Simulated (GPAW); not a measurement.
Crystal: VGe3.

```xyz
8
Lattice="4.7680 0.0000 0.0000 0.0000 4.7680 0.0000 0.0000 0.0000 4.7680" Properties=species:S:1:pos:R:3 pbc="T T T"
Ge    0.0000    2.3840    1.1920
Ge    0.0000    2.3840    3.5760
Ge    2.3840    1.1920    0.0000
Ge    3.5760    0.0000    2.3840
Ge    2.3840    3.5760    0.0000
Ge    1.1920    0.0000    2.3840
V     2.3840    2.3840    2.3840
V     0.0000    0.0000    0.0000
```

Base run:

| Property | Result |
| --- | --- |
| Program | GPAW 26.7.0 |
| Functional | PBEsol |
| Potentials or basis | PAW data sets generated in the run's folder for this functional |
| Cutoff | 600 eV |
| Basis | pw |
| k mesh | 5 × 5 × 5 |
| Occupations | fermi-dirac, width 0.05 eV |
| Spin | collinear spin, ferromagnetic start |
| Starting moments | [0.0, 0.0, 0.0, 0.0, 0.0, 0.0, 2.0, 2.0] μB |
| Hubbard terms | V d U = 8 eV |

Its results: pressure 46.2 GPa; net moment 5.57 μB per cell; site moments Ge -0.01; V +2.58 μB.

Question: The run is repeated on the same cell with these changes: hubbard terms from V d U = 8 eV to none. What comes out?

Answer: Pressure 22.6 GPa; net moment 2.34 μB per cell; site moments Ge -0.01; V +1.00 μB.

Caveats: the pressure on the cell as given is tens of GPa (some runs); the U is typed as a test and isn't derived for this compound (some runs).

Wall time of the runs with 8 atoms in the input: PBEsol+U band structure, 4.6 min; PBEsol band structure, 4.8 min. They ran on one thread of AMD EPYC 9R45 (Zen 5). Each time covers all that its run computed. The hosts were shared with other jobs, which can slow a run.
